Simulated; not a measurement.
# MnSi (P2_13): relaxation of the ions in Python

Where do the atoms of MnSi (P2_13) settle in the given cell? A script is to give a relaxation of the ions; the system is MnSi (P2_13).

The COD entry's cell or inner coordinates are ideal or old and differ from later refinements, so a difference from it is no clean test against experiment.

All numbers are computed with an electronic-structure code, driven from Python. Level of theory: DFT PBE, plane waves, PAW.

## Step 1: Starting point

Symmetry: P2_13, No. 198, cubic system. Conventional cell: a = 4.548 Å, b = 4.548 Å, c = 4.548 Å, α = 90.00°, β = 90.00°, γ = 90.00°. Around Mn (site symmetry 3) lie 7 Si at 2.30 to 2.53 Å. Around Si (site symmetry 3) lie 7 Mn at 2.30 to 2.53 Å.

No structure file is read: the coordinates are typed or built in the script.

## Step 2: Script

Contents of relax_mnsi.py:

```python
import json

import dft as az
from ase import Atoms
from ase.data import atomic_numbers
from ase.neighborlist import neighbor_list
import numpy as np
import spglib


def main() -> None:
    atoms = Atoms(
        ["Mn", "Mn", "Mn", "Mn", "Si", "Si", "Si", "Si"],
        scaled_positions=[
            [0.138, 0.138, 0.138],
            [0.362, 0.862, 0.638],
            [0.638, 0.362, 0.862],
            [0.862, 0.638, 0.362],
            [0.846, 0.846, 0.846],
            [0.654, 0.154, 0.346],
            [0.346, 0.654, 0.154],
            [0.154, 0.346, 0.654],
        ],
        cell=[
            [4.548, 0.0, 0.0],
            [0.0, 4.548, 0.0],
            [0.0, 0.0, 4.548],
        ],
        pbc=True,
    )
    atoms.set_initial_magnetic_moments([5.2, 5.2, 5.2, 5.2, 0.0, 0.0, 0.0, 0.0])
    atoms.rattle(stdev=0.015, seed=10)
    structure = az.Crystal.from_ase(atoms)

    base = (
        structure.calculation()
        .functional(az.Functional.PBE)
        .kpoints(5, 5, 5)
        .occupations(az.OccupationsMethod.FERMI_DIRAC)
        .spin("collinear")
        .scf(tolerance=1e-10)
        .relax(force_tolerance=0.02)
    )
    res = base.run(threads=1, backend="cpu", events_out="stream.ndjson")
    with open("stream.ndjson") as stream:
        events = [json.loads(line) for line in stream]
    steps = [e["data"] for e in events if e["event"] == "relax_step"]
    r = res.report
    for s in steps:
        flag = "" if s["accepted"] else "  (rejected)"
        print("step %2d  E = %.5f eV  largest force component = %.4f eV/A%s" % (s["step"], s["lagrangian_ev"], s["allowed_force_max_ev_ang"], flag))

    first, last = steps[0], steps[-1]
    symbols = [site.symbol for site in res.lattice.sites]
    print(f"energy gained {first['lagrangian_ev'] - last['lagrangian_ev']:.4f} eV in {len(steps) - 1} steps")

    fractions = [site.position_frac for site in res.lattice.sites]
    numbers = [atomic_numbers[s] for s in symbols]
    for tolerance in (1e-3, 1e-2, 1e-1):
        print(f"space group at {tolerance} A:", spglib.get_spacegroup((res.lattice.cell_ang, fractions, numbers), symprec=tolerance))

    final = Atoms(symbols, positions=last["positions_ang"], cell=res.lattice.cell_ang, pbc=True)
    i, j, d = neighbor_list("ijd", final, 4.5)
    print("neighbours within 1.2 times the shortest distance of each atom (A)")
    for atom in range(len(final)):
        near = [m for m in np.argsort(d) if i[m] == atom]
        shell = [m for m in near if d[m] < 1.2 * d[near[0]]]
        print(f"{symbols[atom]}{atom} ({len(shell)}):", ", ".join(f"{symbols[j[m]]} {d[m]:.3f}" for m in shell))

    moved = np.linalg.norm(np.array(last["positions_ang"]) - np.array(first["positions_ang"]), axis=1)
    print("displacement by atom (A):", " ".join(f"{s}:{d:.3f}" for s, d in zip(symbols, moved)))

    print(f"free energy      {r['free_energy_ev']:.5f} eV")
    print(f"per atom         {r['free_energy_ev'] / len(res.lattice.sites):.5f} eV")
    print(f"SCF iterations   {r['n_iterations']}  (converged: {r['converged']})")


if __name__ == "__main__":
    main()
```

## Step 3: The input behind the calls

The package turns the script's settings into the engine's input:

```yaml
crystal:
  lattice:
    - [4.548, 0.0, 0.0]
    - [0.0, 4.548, 0.0]
    - [0.0, 0.0, 4.548]
  atoms:
    - { symbol: Mn, position: [0.14239177606902875, 0.14035909951978368, 0.1329030333373639], spin: 5.2 }
    - { symbol: Mn, position: [0.36197234877991913, 0.8640492611276072, 0.6356250476229588], spin: 5.2 }
    - { symbol: Mn, position: [0.6388756978419925, 0.3623580096494557, 0.8620141537959566], spin: 5.2 }
    - { symbol: Mn, position: [0.8614241417856433, 0.6394281866423271, 0.365967801364816], spin: 5.2 }
    - { symbol: Si, position: [0.8428170657304856, 0.8493914052703915, 0.8467540571574033], spin: 0.0 }
    - { symbol: Si, position: [0.6554681319684378, 0.15025131196625646, 0.34644570210570125], spin: 0.0 }
    - { symbol: Si, position: [0.3508962302171391, 0.6504386382394944, 0.14747714947012563], spin: 0.0 }
    - { symbol: Si, position: [0.14825009137236508, 0.3468775401187353, 0.6618659872384931], spin: 0.0 }
kpoints:
  mp_grid:
    grid: [5, 5, 5]
hamiltonian:
  xc: pbe
magnetization:
  spin_polarized: true
scf:
  convergence:
    dr2_threshold: 1.0e-10
  occupations:
    method: fermi_dirac
relax:
  f_tol: 0.02
```

## Step 4: Running it

The run is started by

```
> python relax_mnsi.py
```

Standard output:

```text
DeckWarning: basis.ecutwfc = 420 eV, auto-derived from the records' recommended cutoffs: set by Mn (normal level)
DeckWarning: where an SCF of this run starts from atoms to list the orders of its open shells, Mn (sites 0, 1, 2, 3, from 0) starts with 5.00 μB on its 3d shell, in the place of the 5.20 μB that the deck gives it: its open shells can hold no more by Hund's [...]
step  1  E = -18142.29920 eV  largest force component = 0.4903 eV/A
step  2  E = -18142.33733 eV  largest force component = 0.2576 eV/A
step  3  E = -18142.35201 eV  largest force component = 0.0095 eV/A
energy gained 0.0528 eV in 2 steps
space group at 0.001 A: P1 (1)
space group at 0.01 A: P2_13 (198)
space group at 0.1 A: P2_13 (198)
neighbours within 1.2 times the shortest distance of each atom (A)
Mn0 (7): Si 2.292, Si 2.386, Si 2.386, Si 2.386, Si 2.547, Si 2.547, Si 2.548
Mn1 (7): Si 2.293, Si 2.386, Si 2.386, Si 2.386, Si 2.547, Si 2.547, Si 2.548
Mn2 (7): Si 2.292, Si 2.386, Si 2.386, Si 2.386, Si 2.546, Si 2.546, Si 2.547
Mn3 (7): Si 2.292, Si 2.385, Si 2.386, Si 2.386, Si 2.547, Si 2.548, Si 2.548
Si4 (7): Mn 2.292, Mn 2.385, Mn 2.386, Mn 2.386, Mn 2.546, Mn 2.547, Mn 2.548
Si5 (7): Mn 2.293, Mn 2.386, Mn 2.386, Mn 2.386, Mn 2.546, Mn 2.547, Mn 2.548
Si6 (7): Mn 2.292, Mn 2.386, Mn 2.386, Mn 2.386, Mn 2.547, Mn 2.547, Mn 2.548
Si7 (7): Mn 2.292, Mn 2.386, Mn 2.386, Mn 2.386, Mn 2.547, Mn 2.547, Mn 2.548
displacement by atom (A): Mn:0.037 Mn:0.011 Mn:0.018 Mn:0.021 Si:0.023 Si:0.026 Si:0.048 Si:0.045
free energy      -18142.35201 eV
per atom         -2267.79400 eV
SCF iterations   16  (converged: True)
```

(Warnings from the package without file and line, shortened.)

It took 6.6 min on 1 thread of Arm Neoverse V2, shared host; peak memory 0.83 GiB.

## Step 5: Size and end state of the run

From the engine's report, whether the script printed it or not:

| item | value |
| --- | --- |
| SCF cycles in all | 53 |
| k-points solved | 63 |
| plane waves | 1839 |
| bands | 59 |
| valence electrons | 76 |
| free energy (eV) | -18142.35201 |
| Fermi level (eV) | 15.722 |

## Step 6: How the relaxation went

Step by step:

```csv
step,E - E(step 1) (eV/cell),largest force component (eV/Å)
1,0.0000,0.4903
2,-0.0381,0.2576
3,-0.0528,0.0095
```

Step 1 is the start.

## Step 7: Results

```
                    quantity                                value
                 free energy  -18142.3520 eV (-2267.7940 eV/atom)
      moment, net / absolute              3.85 / 4.50 μB per cell
     moves of the relaxation                                    2
               energy gained                         6.6 meV/atom
last largest force component                          0.0095 eV/Å
```

**Reading.** The script had first distorted the structure, so the gain undoes that, in part or whole. Within 0.02 Å the atoms end in space group P2_13, from P1 at the start. Reading the output:
- Other magnetic orders than the one started from may lie lower.
- The mesh is modest for a metal, so energies can be off by several to tens of meV an atom and pressures by half a GPa or more; differences at equal mesh fare better.
- Energies along a relaxation are free energies. A last row that repeats the one before re-solves the same geometry more tightly.
- Of the deposited cell: the entry's cell lengths or inner coordinates differ somewhat from later room-temperature determinations.
